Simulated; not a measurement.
# In3Sb: scans of the energy surface, part 2 of 2

Aim: for In3Sb, break the symmetry and see whether a relaxation comes back.

DFT PBEsol, scalar-relativistic, plane waves, PAW. Earlier steps stand in the parts before.

### Step 8. Relaxing from there

Input file input.yaml:

```yaml
crystal:
  lattice:
    - [4.7236633137, 0.0, 0.0]
    - [0.0, 4.7236633137, 0.0]
    - [0.0, 0.0, 4.7236633137]
  atoms:
    - { symbol: In, position: [0.491049646, 0.4933369061, -0.0112955562] }
    - { symbol: In, position: [0.491049646, -0.0066630939, 0.4887044438] }
    - { symbol: In, position: [-0.008950354, 0.4933369061, 0.4887044438] }
    - { symbol: Sb, position: [0.0268510621, 0.0199892816, 0.0338866686] }
basis:
  ecutwfc: 420
kpoints:
  mp_grid: { grid: [8, 8, 8] }
hamiltonian:
  xc: pbesol
scf:
  occupations: { method: gaussian, width: 0.15 }
output:
  forces: true
  stress: true
  eigenvalues: true
relax:
  adjacent_minimum: "off"
  f_tol: 0.01
  max_steps: 80
  cell: { stress_tol: 0.1 }
```

Run with:

```bash
$ dft run input.yaml --threads 2 --pin off --max-ram 5120MiB --backend cpu --events-out ev --progress --plain --runs-dir out
```

Log:

```text
Warning: RAYON_NUM_THREADS=2 ignored (pool sized by the plan → 2); use --threads N
Engine: dft, x86_64-unknown-linux-gnu
Pseudopotentials: kind: paw
Pseudopotential: In, paw, valence charge 13, recommended cutoff 420 eV (normal), In.paw
Pseudopotential: Sb, paw, valence charge 15, recommended cutoff 420 eV (normal), Sb.paw
Functional definition: PBEsol
  exchange = pbesol_x
  correlation = pbesol_c
Crystal: 4 atoms, lattice volume = 105.399 Å³
Basis set: ecut = 420 eV, 2103 PW (Γ), exchange–correlation on 64×64×64 points (8 copies of the dense FFT grid, shifted against one another)
Bands: 33, of which v1, the nominal top of the filled ones, is band 27 counted from 1 (26 counted from 0)
Symmetry: 1 space group operations
Space group: P1 (ITA 1), of the structure as read, at distance tolerance 4.7e-5 Å
k-points: 260 of 512 (time reversal used)
Non-local potential: In, projectors of the file, l = 0: 2, l = 1: 2, l = 2: 2, l = 3: 2
Non-local potential: Sb, projectors of the file, l = 0: 2, l = 1: 2, l = 2: 2, l = 3: 2
PAW form: soft (Blöchl's): semilocal exchange-correlation on the pseudo side does not see the compensation charge
PAW frozen core: In, regenerated for the run's functional, and the local potential with it (the file was generated under x = pbe(κ = 0.804, μ = 0.2195149727645171), c = pbe(β = 0.06672455060314922))
PAW frozen core: Sb, regenerated for the run's functional, and the local potential with it (the file was generated under x = pbe(κ = 0.804, μ = 0.2195149727645171), c = pbe(β = 0.06672455060314922))
PAW one-centre angular grid: In, 590 points (default); XC on 64 Gauss nodes
PAW one-centre angular grid: Sb, 590 points (default); XC on 64 Gauss nodes
Initial density: superposition of atomic densities (neutral atoms: chi_scale 0, normalization atom), corrected by the library's trained network
Initial wavefunctions: pseudopotential atomic-orbital guess
Functional: x = pbesol(κ = 0.804, μ = 0.12345679012345678), c = pbesol(β = 0.046)
SCF iter   1: F=—  HF=-22984.193440 eV  |F-HF|=—  |Δ(HF+E_count)|=         —  Δρ=2.85e-3  dr2=7.42e-3  ethr=1.77e-3  ⟨swp⟩=7.0  Hψ=36163  notcnv=0  defer=11
preconditioner: auto → Kerker (q_TF=auto, 2.441 Å⁻¹)  [metal: Δε(μ)=0.036 eV  Ē_g=13.978 eV  σ=0.150 eV  W_gap=0.14  n_scr=26 (ndim 8)  ℏωp=24.0 eV  f_vac=0.000  D(μ)=2.50/eV (n_scr^D=18)]
SCF iter   2: F=—  HF=-22984.185325 eV  |F-HF|=—  |Δ(HF+E_count)|=   8.12e-3  Δρ=1.58e-3  dr2=2.56e-3  ethr=1.37e-5  ⟨swp⟩=2.1  Hψ=15855  notcnv=0  defer=11
SCF iter   3: F=—  HF=-22984.184412 eV  |F-HF|=—  |Δ(HF+E_count)|=   9.13e-4  Δρ=5.43e-4  dr2=2.01e-4  ethr=4.74e-6  ⟨swp⟩=2.0  Hψ=15341  notcnv=0  defer=11
SCF iter   4: F=—  HF=-22984.184326 eV  |F-HF|=—  |Δ(HF+E_count)|=   8.61e-5  Δρ=1.74e-4  dr2=5.98e-5  ethr=3.73e-7  ⟨swp⟩=2.0  Hψ=15314  notcnv=0  defer=11
SCF iter   5: F=—  HF=-22984.184313 eV  |F-HF|=—  |Δ(HF+E_count)|=   1.31e-5  Δρ=9.54e-5  dr2=1.25e-5  ethr=1.11e-7  ⟨swp⟩=2.4  Hψ=14186  notcnv=0  defer=11
SCF iter   6: F=—  HF=-22984.184309 eV  |F-HF|=—  |Δ(HF+E_count)|=   4.15e-6  Δρ=1.21e-5  dr2=3.71e-7  ethr=2.32e-8  ⟨swp⟩=2.0  Hψ=14008  notcnv=0  defer=11
SCF iter   7: F=-22984.184309 eV  HF=-22984.184309 eV  |F-HF|=9.01e-9  |Δ(HF+E_count)|=   9.69e-8  Δρ=2.94e-6  dr2=1.55e-8  ethr=1.85e-10  ⟨swp⟩=8.8  Hψ=37611  notcnv=0
SCF 1 converged in 7 iterations: F = -22984.184309 eV  dr2 = 1.55e-8
relax step   1: F+E_penalty+E_count = -22984.18430855 eV  Δ(F+E_penalty+E_count) = +0.000e0 eV  max|allowed force component| = 2.325e-1 eV/Å  Δτ_max = 0.0000 Å  P = +0.449 GPa  Ω = 105.399 Å³  (7 SCF iters, dr2 threshold 1.00e-7 eV, accepted)
Crystal: 4 atoms, lattice volume = 106.100 Å³
Initial density: handed on by an earlier stage of this run
Initial wavefunctions: those handed on with the density
iter 1 solved again at ethr=7.91e-6 eV; its pass at ethr=3.10e-3 eV (dr2=4.27e-3 eV) is discarded
SCF iter   1: F=—  HF=-22984.222007 eV  |F-HF|=—  |Δ(HF+E_count)|=         —  Δρ=2.16e-3  dr2=4.72e-3  ethr=7.91e-6  ⟨swp⟩=2.9  Hψ=47193  notcnv=0
preconditioner: auto → Kerker (q_TF=auto, 2.438 Å⁻¹)  [metal: Δε(μ)=0.010 eV  Ē_g=14.005 eV  σ=0.150 eV  W_gap=0.04  n_scr=26 (ndim 8)  ℏωp=23.9 eV  f_vac=0.000  D(μ)=2.57/eV (n_scr^D=18)]
SCF iter   2: F=—  HF=-22984.221104 eV  |F-HF|=—  |Δ(HF+E_count)|=   9.03e-4  Δρ=1.14e-3  dr2=1.61e-3  ethr=7.91e-6  ⟨swp⟩=2.0  Hψ=14131  notcnv=0
SCF iter   3: F=—  HF=-22984.220809 eV  |F-HF|=—  |Δ(HF+E_count)|=   2.95e-4  Δρ=2.53e-4  dr2=1.47e-4  ethr=2.99e-6  ⟨swp⟩=2.5  Hψ=15049  notcnv=0
SCF iter   4: F=—  HF=-22984.220778 eV  |F-HF|=—  |Δ(HF+E_count)|=   3.05e-5  Δρ=5.28e-5  dr2=6.98e-6  ethr=2.72e-7  ⟨swp⟩=2.0  Hψ=9723  notcnv=0
SCF iter   5: F=-22984.220777 eV  HF=-22984.220777 eV  |F-HF|=1.71e-7  |Δ(HF+E_count)|=   1.34e-6  Δρ=1.54e-5  dr2=2.27e-7  ethr=7.41e-10  ⟨swp⟩=4.6  Hψ=43880  notcnv=0
SCF 2 converged in 5 iterations: F = -22984.220777 eV  dr2 = 2.27e-7
relax step   2: F+E_penalty+E_count = -22984.22077659 eV  Δ(F+E_penalty+E_count) = -3.647e-2 eV  max|allowed force component| = 3.237e-2 eV/Å  Δτ_max = 0.0580 Å  P = -0.284 GPa  Ω = 106.100 Å³  energy of the carried Pulay correction = -1.654e-4 eV  (5 SCF iters, dr2 threshold 4.00e-7 eV, accepted)
Crystal: 4 atoms, lattice volume = 105.303 Å³
iter 1 solved again at ethr=5.39e-7 eV; its pass at ethr=3.10e-3 eV (dr2=2.91e-4 eV) is discarded
SCF iter   1: F=—  HF=-22984.222431 eV  |F-HF|=—  |Δ(HF+E_count)|=         —  Δρ=4.10e-4  dr2=2.41e-4  ethr=5.39e-7  ⟨swp⟩=3.0  Hψ=44666  notcnv=0
preconditioner: auto → Kerker (q_TF=auto, 2.441 Å⁻¹)  [metal: Δε(μ)=0.007 eV  Ē_g=14.020 eV  σ=0.150 eV  W_gap=0.02  n_scr=26 (ndim 8)  ℏωp=24.0 eV  f_vac=0.000  D(μ)=2.52/eV (n_scr^D=18)]
SCF iter   2: F=—  HF=-22984.222384 eV  |F-HF|=—  |Δ(HF+E_count)|=   4.72e-5  Δρ=2.28e-4  dr2=7.90e-5  ethr=4.46e-7  ⟨swp⟩=1.1  Hψ=9048  notcnv=0
SCF iter   3: F=—  HF=-22984.222365 eV  |F-HF|=—  |Δ(HF+E_count)|=   1.86e-5  Δρ=4.83e-5  dr2=4.43e-6  ethr=1.46e-7  ⟨swp⟩=2.3  Hψ=12103  notcnv=0
SCF iter   4: F=—  HF=-22984.222364 eV  |F-HF|=—  |Δ(HF+E_count)|=   9.07e-7  Δρ=1.45e-5  dr2=5.14e-7  ethr=8.21e-9  ⟨swp⟩=2.0  Hψ=15264  notcnv=0
SCF iter   5: F=-22984.222364 eV  HF=-22984.222364 eV  |F-HF|=9.88e-9  |Δ(HF+E_count)|=   1.23e-7  Δρ=2.79e-6  dr2=1.68e-8  ethr=5.99e-10  ⟨swp⟩=5.6  Hψ=34560  notcnv=0
SCF 3 converged in 5 iterations: F = -22984.222364 eV  dr2 = 1.68e-8
relax step   3: F+E_penalty+E_count = -22984.22236397 eV  Δ(F+E_penalty+E_count) = -1.587e-3 eV  max|allowed force component| = 1.801e-2 eV/Å  Δτ_max = 0.0132 Å  P = +0.023 GPa  Ω = 105.303 Å³  energy of the carried Pulay correction = +2.289e-5 eV  (5 SCF iters, dr2 threshold 3.24e-7 eV, accepted)
[... from here on, the SCF cycles and remarks between the steps are left out ...]
relax step   4: F+E_penalty+E_count = -22984.22443740 eV  Δ(F+E_penalty+E_count) = -2.073e-3 eV  max|allowed force component| = 1.260e-2 eV/Å  Δτ_max = 0.0419 Å  P = +0.027 GPa  Ω = 105.178 Å³  energy of the carried Pulay correction = +5.259e-5 eV  (6 SCF iters, dr2 threshold 2.80e-8 eV, accepted)
relax step   5: F+E_penalty+E_count = -22984.22726018 eV  Δ(F+E_penalty+E_count) = -2.823e-3 eV  max|allowed force component| = 7.224e-3 eV/Å  Δτ_max = 0.1008 Å  P = +0.106 GPa  Ω = 104.924 Å³  energy of the carried Pulay correction = +1.130e-4 eV  (7 SCF iters, dr2 threshold 9.92e-9 eV, accepted)
relax step   6: F+E_penalty+E_count = -22984.22845731 eV  Δ(F+E_penalty+E_count) = -1.197e-3 eV  max|allowed force component| = 2.257e-2 eV/Å  Δτ_max = 0.0850 Å  P = +0.093 GPa  Ω = 104.999 Å³  energy of the carried Pulay correction = +9.524e-5 eV  (6 SCF iters, dr2 threshold 2.87e-7 eV, accepted)
relax step   7: F+E_penalty+E_count = -22984.23031904 eV  Δ(F+E_penalty+E_count) = -1.862e-3 eV  max|allowed force component| = 2.731e-2 eV/Å  Δτ_max = 0.0172 Å  P = -0.035 GPa  Ω = 105.260 Å³  energy of the carried Pulay correction = +3.298e-5 eV  (4 SCF iters, dr2 threshold 2.66e-7 eV, accepted)
relax step   8: F+E_penalty+E_count = -22984.23087697 eV  Δ(F+E_penalty+E_count) = -5.579e-4 eV  max|allowed force component| = 4.483e-2 eV/Å  Δτ_max = 0.0828 Å  P = -0.255 GPa  Ω = 105.772 Å³  energy of the carried Pulay correction = -8.813e-5 eV  (6 SCF iters, dr2 threshold 9.09e-8 eV, accepted)
relax step   9: F+E_penalty+E_count = -22984.23191750 eV  Δ(F+E_penalty+E_count) = -1.041e-3 eV  max|allowed force component| = 8.035e-2 eV/Å  Δτ_max = 0.0631 Å  P = +0.141 GPa  Ω = 104.769 Å³  energy of the carried Pulay correction = +1.503e-4 eV  (5 SCF iters, dr2 threshold 3.24e-7 eV, accepted)
relax step  10: F+E_penalty+E_count = -22984.23457097 eV  Δ(F+E_penalty+E_count) = -2.653e-3 eV  max|allowed force component| = 6.261e-2 eV/Å  Δτ_max = 0.0080 Å  P = +0.079 GPa  Ω = 104.785 Å³  energy of the carried Pulay correction = +1.464e-4 eV  (4 SCF iters, dr2 threshold 4.00e-7 eV, accepted)
relax step  11: F+E_penalty+E_count = -22984.21606473 eV  Δ(F+E_penalty+E_count) = +1.851e-2 eV  max|allowed force component| = 1.020e-1 eV/Å  Δτ_max = 0.1244 Å  P = +0.283 GPa  Ω = 103.989 Å³  energy of the carried Pulay correction = +3.382e-4 eV  (6 SCF iters, dr2 threshold 2.45e-7 eV, rejected (line search))
relax step  12: F+E_penalty+E_count = -22984.23811389 eV  Δ(F+E_penalty+E_count) = -3.543e-3 eV  max|allowed force component| = 5.076e-2 eV/Å  Δτ_max = 0.0911 Å  P = +0.009 GPa  Ω = 104.790 Å³  energy of the carried Pulay correction = +1.452e-4 eV  (9 SCF iters, accepted)
relax step  13: F+E_penalty+E_count = -22984.23937515 eV  Δ(F+E_penalty+E_count) = -1.261e-3 eV  max|allowed force component| = 2.597e-3 eV/Å  Δτ_max = 0.0234 Å  P = +0.017 GPa  Ω = 104.555 Å³  energy of the carried Pulay correction = +2.016e-4 eV  (5 SCF iters, dr2 threshold 1.61e-7 eV, accepted)
relax step  14: F+E_penalty+E_count = -22984.23584606 eV  Δ(F+E_penalty+E_count) = +3.529e-3 eV  max|allowed force component| = 3.746e-2 eV/Å  Δτ_max = 0.0396 Å  P = +0.190 GPa  Ω = 104.476 Å³  energy of the carried Pulay correction = +2.204e-4 eV  (5 SCF iters, dr2 threshold 3.30e-7 eV, rejected (line search))
relax step  15: F+E_penalty+E_count = -22984.24226958 eV  Δ(F+E_penalty+E_count) = -2.894e-3 eV  max|allowed force component| = 5.235e-3 eV/Å  Δτ_max = 0.0133 Å  P = -0.040 GPa  Ω = 104.765 Å³  energy of the carried Pulay correction = +1.511e-4 eV  (8 SCF iters, accepted)
relax step  16: F+E_penalty+E_count = -22984.24209352 eV  Δ(F+E_penalty+E_count) = +1.761e-4 eV  max|allowed force component| = 3.211e-3 eV/Å  Δτ_max = 0.0066 Å  P = -0.040 GPa  Ω = 104.708 Å³  energy of the carried Pulay correction = +1.647e-4 eV  (5 SCF iters, dr2 threshold 6.91e-8 eV, rejected (line search))
relax step  17: F+E_penalty+E_count = -22984.24285829 eV  Δ(F+E_penalty+E_count) = -5.887e-4 eV  max|allowed force component| = 7.865e-4 eV/Å  Δτ_max = 0.0062 Å  P = +0.025 GPa  Ω = 104.583 Å³  energy of the carried Pulay correction = +1.948e-4 eV  (7 SCF iters, accepted)
Basis set: ecut = 420 eV, 2027 PW (Γ), exchange–correlation on 72×60×72 points (8 copies of the dense FFT grid, shifted against one another)
Initial wavefunctions: pseudopotential atomic-orbital guess (no wavefunctions were taken with the density)
iter 1 solved again at ethr=3.60e-7 eV; its pass at ethr=3.10e-3 eV (dr2=1.95e-4 eV) is discarded
SCF iter   1: F=—  HF=-22984.243024 eV  |F-HF|=—  |Δ(HF+E_count)|=         —  Δρ=1.10e-4  dr2=1.64e-6  ethr=3.60e-7  ⟨swp⟩=3.0  Hψ=59517  notcnv=0
preconditioner: auto → Kerker (q_TF=auto, 2.444 Å⁻¹)  [metal: Δε(μ)=0.083 eV  Ē_g=14.039 eV  σ=0.150 eV  W_gap=0.30  n_scr=26 (ndim 8)  ℏωp=24.1 eV  f_vac=0.000  D(μ)=1.25/eV (n_scr^D=4)]
SCF iter   2: F=—  HF=-22984.243036 eV  |F-HF|=—  |Δ(HF+E_count)|=   1.25e-5  Δρ=5.88e-5  dr2=4.79e-7  ethr=3.05e-9  ⟨swp⟩=2.5  Hψ=15621  notcnv=0
SCF iter   3: F=—  HF=-22984.243038 eV  |F-HF|=—  |Δ(HF+E_count)|=   1.36e-6  Δρ=2.37e-6  dr2=3.18e-9  ethr=8.87e-10  ⟨swp⟩=2.0  Hψ=13320  notcnv=0
SCF iter   4: F=—  HF=-22984.243038 eV  |F-HF|=—  |Δ(HF+E_count)|=  2.29e-10  Δρ=6.68e-7  dr2=4.56e-10  ethr=1.00e-12  ⟨swp⟩=6.7  Hψ=41415  notcnv=0
SCF iter   5: F=-22984.243038 eV  HF=-22984.243038 eV  |F-HF|=2.18e-11  |Δ(HF+E_count)|=  3.64e-12  Δρ=1.58e-7  dr2=3.26e-11  ethr=1.00e-12  ⟨swp⟩=4.6  Hψ=29389  notcnv=0
SCF 18 converged in 5 iterations: F = -22984.243038 eV  dr2 = 3.26e-11
relax step  18: F+E_penalty+E_count = -22984.24303759 eV  Δ(F+E_penalty+E_count) = -1.793e-4 eV  max|allowed force component| = 7.861e-4 eV/Å  Δτ_max = 0.0000 Å  P = +0.016 GPa  Ω = 104.583 Å³  stress off target by 5.48e-2 GPa  SCF on the basis re-selected at this cell (its energy is not comparable with the rows above)  (5 SCF iters)
basis re-selected at this cell: Δ(F+E_penalty+E_count) = -1.793e-4 eV, ΔP = -0.009 GPa vs the last step (what re-selecting the basis moved, of the pressure what is left beyond the Pulay correction that the steps carried, after the strain that the cell walked since its last selection, with what the two solves' SCF thresholds leave and, on support functions, any second-order correction that the steps lacked; it is no measure of the basis error at this ecutwfc). The dense FFT grid was sized anew with the basis: this SCF ran on 36×30×36 points, the steps before it on 32×32×32, so part of this shift can come from that change (see relax.cell in the input reference). This SCF's stress stands 5.48e-2 GPa from its target on what of the cell is left free (relax.cell.stress_tol is 1.00e-1 GPa) and its largest allowed force component is 7.86e-4 eV/Å (relax.f_tol is 1.00e-2 eV/Å): within both
SCF converged after 5 iterations
Free energy (F): -22984.243038 eV
Harris-Foulkes:  -22984.243038 eV  (|F-HF|=2.18e-11)
Internal energy: -22984.229002 eV  (E = F + TS)
E sigma→0 (E₀):  -22984.236020 eV
Entropy (-TS):   -0.014036 eV (-3.509 meV/atom)
Fermi energy:    10.465474 eV
--- Per-component energies (eV) ---
  E_band       = -214.449047
  E_kinetic    = 932.396628
  E_local      = -4661.793640  (includes V_loc(G=0)·N_el)
  E_nonlocal   = 1466.027128
  E_hartree    = 1917.753954
  E_xc         = -780.584744
  E_vxc        = -398.985881  (∫ρ·V_xc dr)
  E_paw        = -16742.549198  (= ΣΔE_a)
  E_vpaw       = -1387.600988  (= ΣTr[D̂ρ^β])
  E_aug_tail   = 0.000074  (compensation charges beyond the density's cutoff)
  E_ewald      = -5116.518768
  E_core_change = 1.039565  (= ΣΔE_core)
  E_smearing   = -0.014036  (= −TS)
  E_closure    = 0.000000  (closes the sum)
  Σ components = -22984.243038   (vs F -22984.243038, Δ=0.00e0)
--- Forces (eV/Å), atoms counted from 1 ---
  atom   1  In    -0.00018102    -0.00060966     0.00005164
  atom   2  In    -0.00042513     0.00078610     0.00034593
  atom   3  In     0.00048304    -0.00058020     0.00034809
  atom   4  Sb     0.00012311     0.00040376    -0.00074567
  max |Σ_I F_I| component: 1.32e-8 eV/Å
--- Stress (GPa, compression-positive) ---
        0.023891      -0.010598       0.027885
       -0.010598       0.007755      -0.014944
        0.027885      -0.014944       0.015702
  P = ⅓ Tr σ = 0.0158 GPa (0.158 kbar)
--- Band table (eV; the first three rows and the last of 260) ---
  k-point 0: bands = ["-18.3570", "-18.3542", "-18.3406", "-18.3405", "-18.3350", "-4.2052", "-4.1828", "-4.1814", "-4.1240", "-4.0728", "-3.9952", "-3.8891", "-3.8636", "-3.8610", "-3.8439", "-3.7681", "-3.7445", "-3.7092", "-3.6424", "-3.6399", "-0.4270", "4.9460", "6.8793", "6.9685", "7.3432", "8.5571", "9.4292", "11.5659", "12.6874", "13.3625", "15.0113", "15.1321", "15.2682"]
  k-point 1: bands = ["-18.3569", "-18.3542", "-18.3406", "-18.3405", "-18.3349", "-4.1974", "-4.1703", "-4.1689", "-4.1129", "-4.0676", "-3.9882", "-3.8899", "-3.8664", "-3.8626", "-3.8495", "-3.7724", "-3.7560", "-3.7204", "-3.6635", "-3.6409", "-0.3476", "4.4924", "6.4435", "7.0338", "8.4632", "8.6657", "9.3595", "11.3789", "12.3148", "13.1788", "14.5951", "14.8183", "15.2051"]
  k-point 2: bands = ["-18.3567", "-18.3542", "-18.3406", "-18.3404", "-18.3348", "-4.1889", "-4.1364", "-4.1201", "-4.0813", "-4.0559", "-3.9666", "-3.8917", "-3.8738", "-3.8700", "-3.8678", "-3.7874", "-3.7815", "-3.7491", "-3.7246", "-3.6412", "-0.1214", "3.5662", "6.3819", "7.3533", "8.9459", "8.9760", "10.1129", "10.8721", "11.9746", "12.5350", "13.6664", "14.8514", "15.4225"]
  k-point 259: bands = ["-18.3558", "-18.3544", "-18.3423", "-18.3422", "-18.3289", "-4.1515", "-4.1361", "-4.1297", "-4.1071", "-4.0096", "-3.9942", "-3.9336", "-3.8811", "-3.8545", "-3.8297", "-3.8277", "-3.8105", "-3.7320", "-3.7015", "-3.6660", "1.9524", "5.8418", "6.0529", "6.1541", "6.2254", "6.3220", "6.3326", "7.1396", "14.8379", "15.4332", "16.9273", "17.0522", "17.9355"]
--- Relaxed structure (17 steps of the walk, 14 accepted, 1 SCFs on fresh bases) ---
  F+E_penalty+E_count = -22984.24303759 eV   max|allowed force component| = 7.861e-4 eV/Å   (the final SCF, on the basis selected at the relaxed cell)
  cell:  # Å, volume = 104.5827 Å³
    - [4.973018389693248, 0.0007598888566059509, 0.13045264780938337]
    - [0.0007598888566059509, 4.229961537430214, 0.001245479878631845]
    - [0.13045264780938337, 0.001245479878631845, 4.975103875136658]
  atoms:
    - { symbol: In, position: [0.5000219910822823, 0.5000292518762454, -0.0002995054176266887] }
    - { symbol: In, position: [0.4999763910331918, -5.009088059168878e-5, 0.499746456242414] }
    - { symbol: In, position: [-3.256222498271809e-5, 0.5000235183800691, 0.5001697914520664] }
    - { symbol: Sb, position: [3.4180209508748296e-5, -2.679475722694417e-6, 0.0003832577231460936] }
```

Run time: 5.6 min. Hardware: 2 threads of Intel Xeon Platinum 8488C (Sapphire Rapids), shared host; peak memory 0.98 GiB.

The steps of the relaxation:

```csv
step,energy from step 1 (eV/cell),largest force component (eV/Å),pressure (GPa),volume (Å³)
1,0.0000,0.2325,0.45,105.40
2,-0.0365,0.0324,-0.28,106.10
3,-0.0381,0.0180,0.02,105.30
4,-0.0401,0.0126,0.03,105.18
5,-0.0430,0.0072,0.11,104.92
6,-0.0441,0.0226,0.09,105.00
7,-0.0460,0.0273,-0.03,105.26
8,-0.0466,0.0448,-0.25,105.77
9,-0.0476,0.0804,0.14,104.77
10,-0.0503,0.0626,0.08,104.78
11,-0.0318,0.1020,0.28,103.99
12,-0.0538,0.0508,0.01,104.79
13,-0.0551,0.0026,0.02,104.55
14,-0.0515,0.0375,0.19,104.48
15,-0.0580,0.0052,-0.04,104.76
16,-0.0578,0.0032,-0.04,104.71
17,-0.0585,0.0008,0.02,104.58
18,-0.0587,0.0008,0.02,104.58
```

Step 1 is the start. Step 18 repeats the geometry before it on a plane-wave basis chosen anew for that cell, so its energy need not be comparable with the rows above. Steps 11, 14, 16 were tried and not accepted.

|  | before | after | change |
| --- | --- | --- | --- |
| a (Å) | 4.724 | 4.975 | +5.3 % |
| b (Å) | 4.724 | 4.230 | -10.5 % |
| c (Å) | 4.724 | 4.977 | +5.4 % |
| α (°) | 90.00 | 89.97 | 0.0 % |
| β (°) | 90.00 | 87.00 | -3.3 % |
| γ (°) | 90.00 | 89.98 | 0.0 % |
| volume (Å³/atom) | 26.35 | 26.15 | -0.8 % |
| shortest distance (Å) | 3.072 | 3.264 | +6.2 % |
| space group (0.01 Å) | P1 | Cmmm | changed |

### Step 9. Summary of results

The summary covers parts 1 to 2. Changes of volume or cell count from the first structure of part 1.

| quantity | value |
| --- | --- |
| cost of the disturbance (symmetry broken, then relaxed, step 3) | 0.2 meV/atom |
| end of the relaxation, from the reference (symmetry broken, then relaxed, step 3) | -0.0 meV/atom |
| final space group (symmetry broken, then relaxed, step 3) | R3m (tolerance 0.05 Å; reference Pm-3m) |
| volume change (symmetry broken, then relaxed, step 3) | -0.35 % |
| cost of the disturbance (test of stability by relaxation, step 6) | 10.4 meV/atom |
| end of the relaxation, from the reference (test of stability by relaxation, step 6) | -4.3 meV/atom |
| final space group (test of stability by relaxation, step 6) | Cmmm (tolerance 0.05 Å; reference Pm-3m) |
| volume change (test of stability by relaxation, step 6) | -0.77 % |

In words: Test of stability by relaxation, step 6: it ends 4.3 meV/atom below the reference in Cmmm: the more symmetric structure was not the lowest nearby. Spin-orbit coupling is left out for Sb.
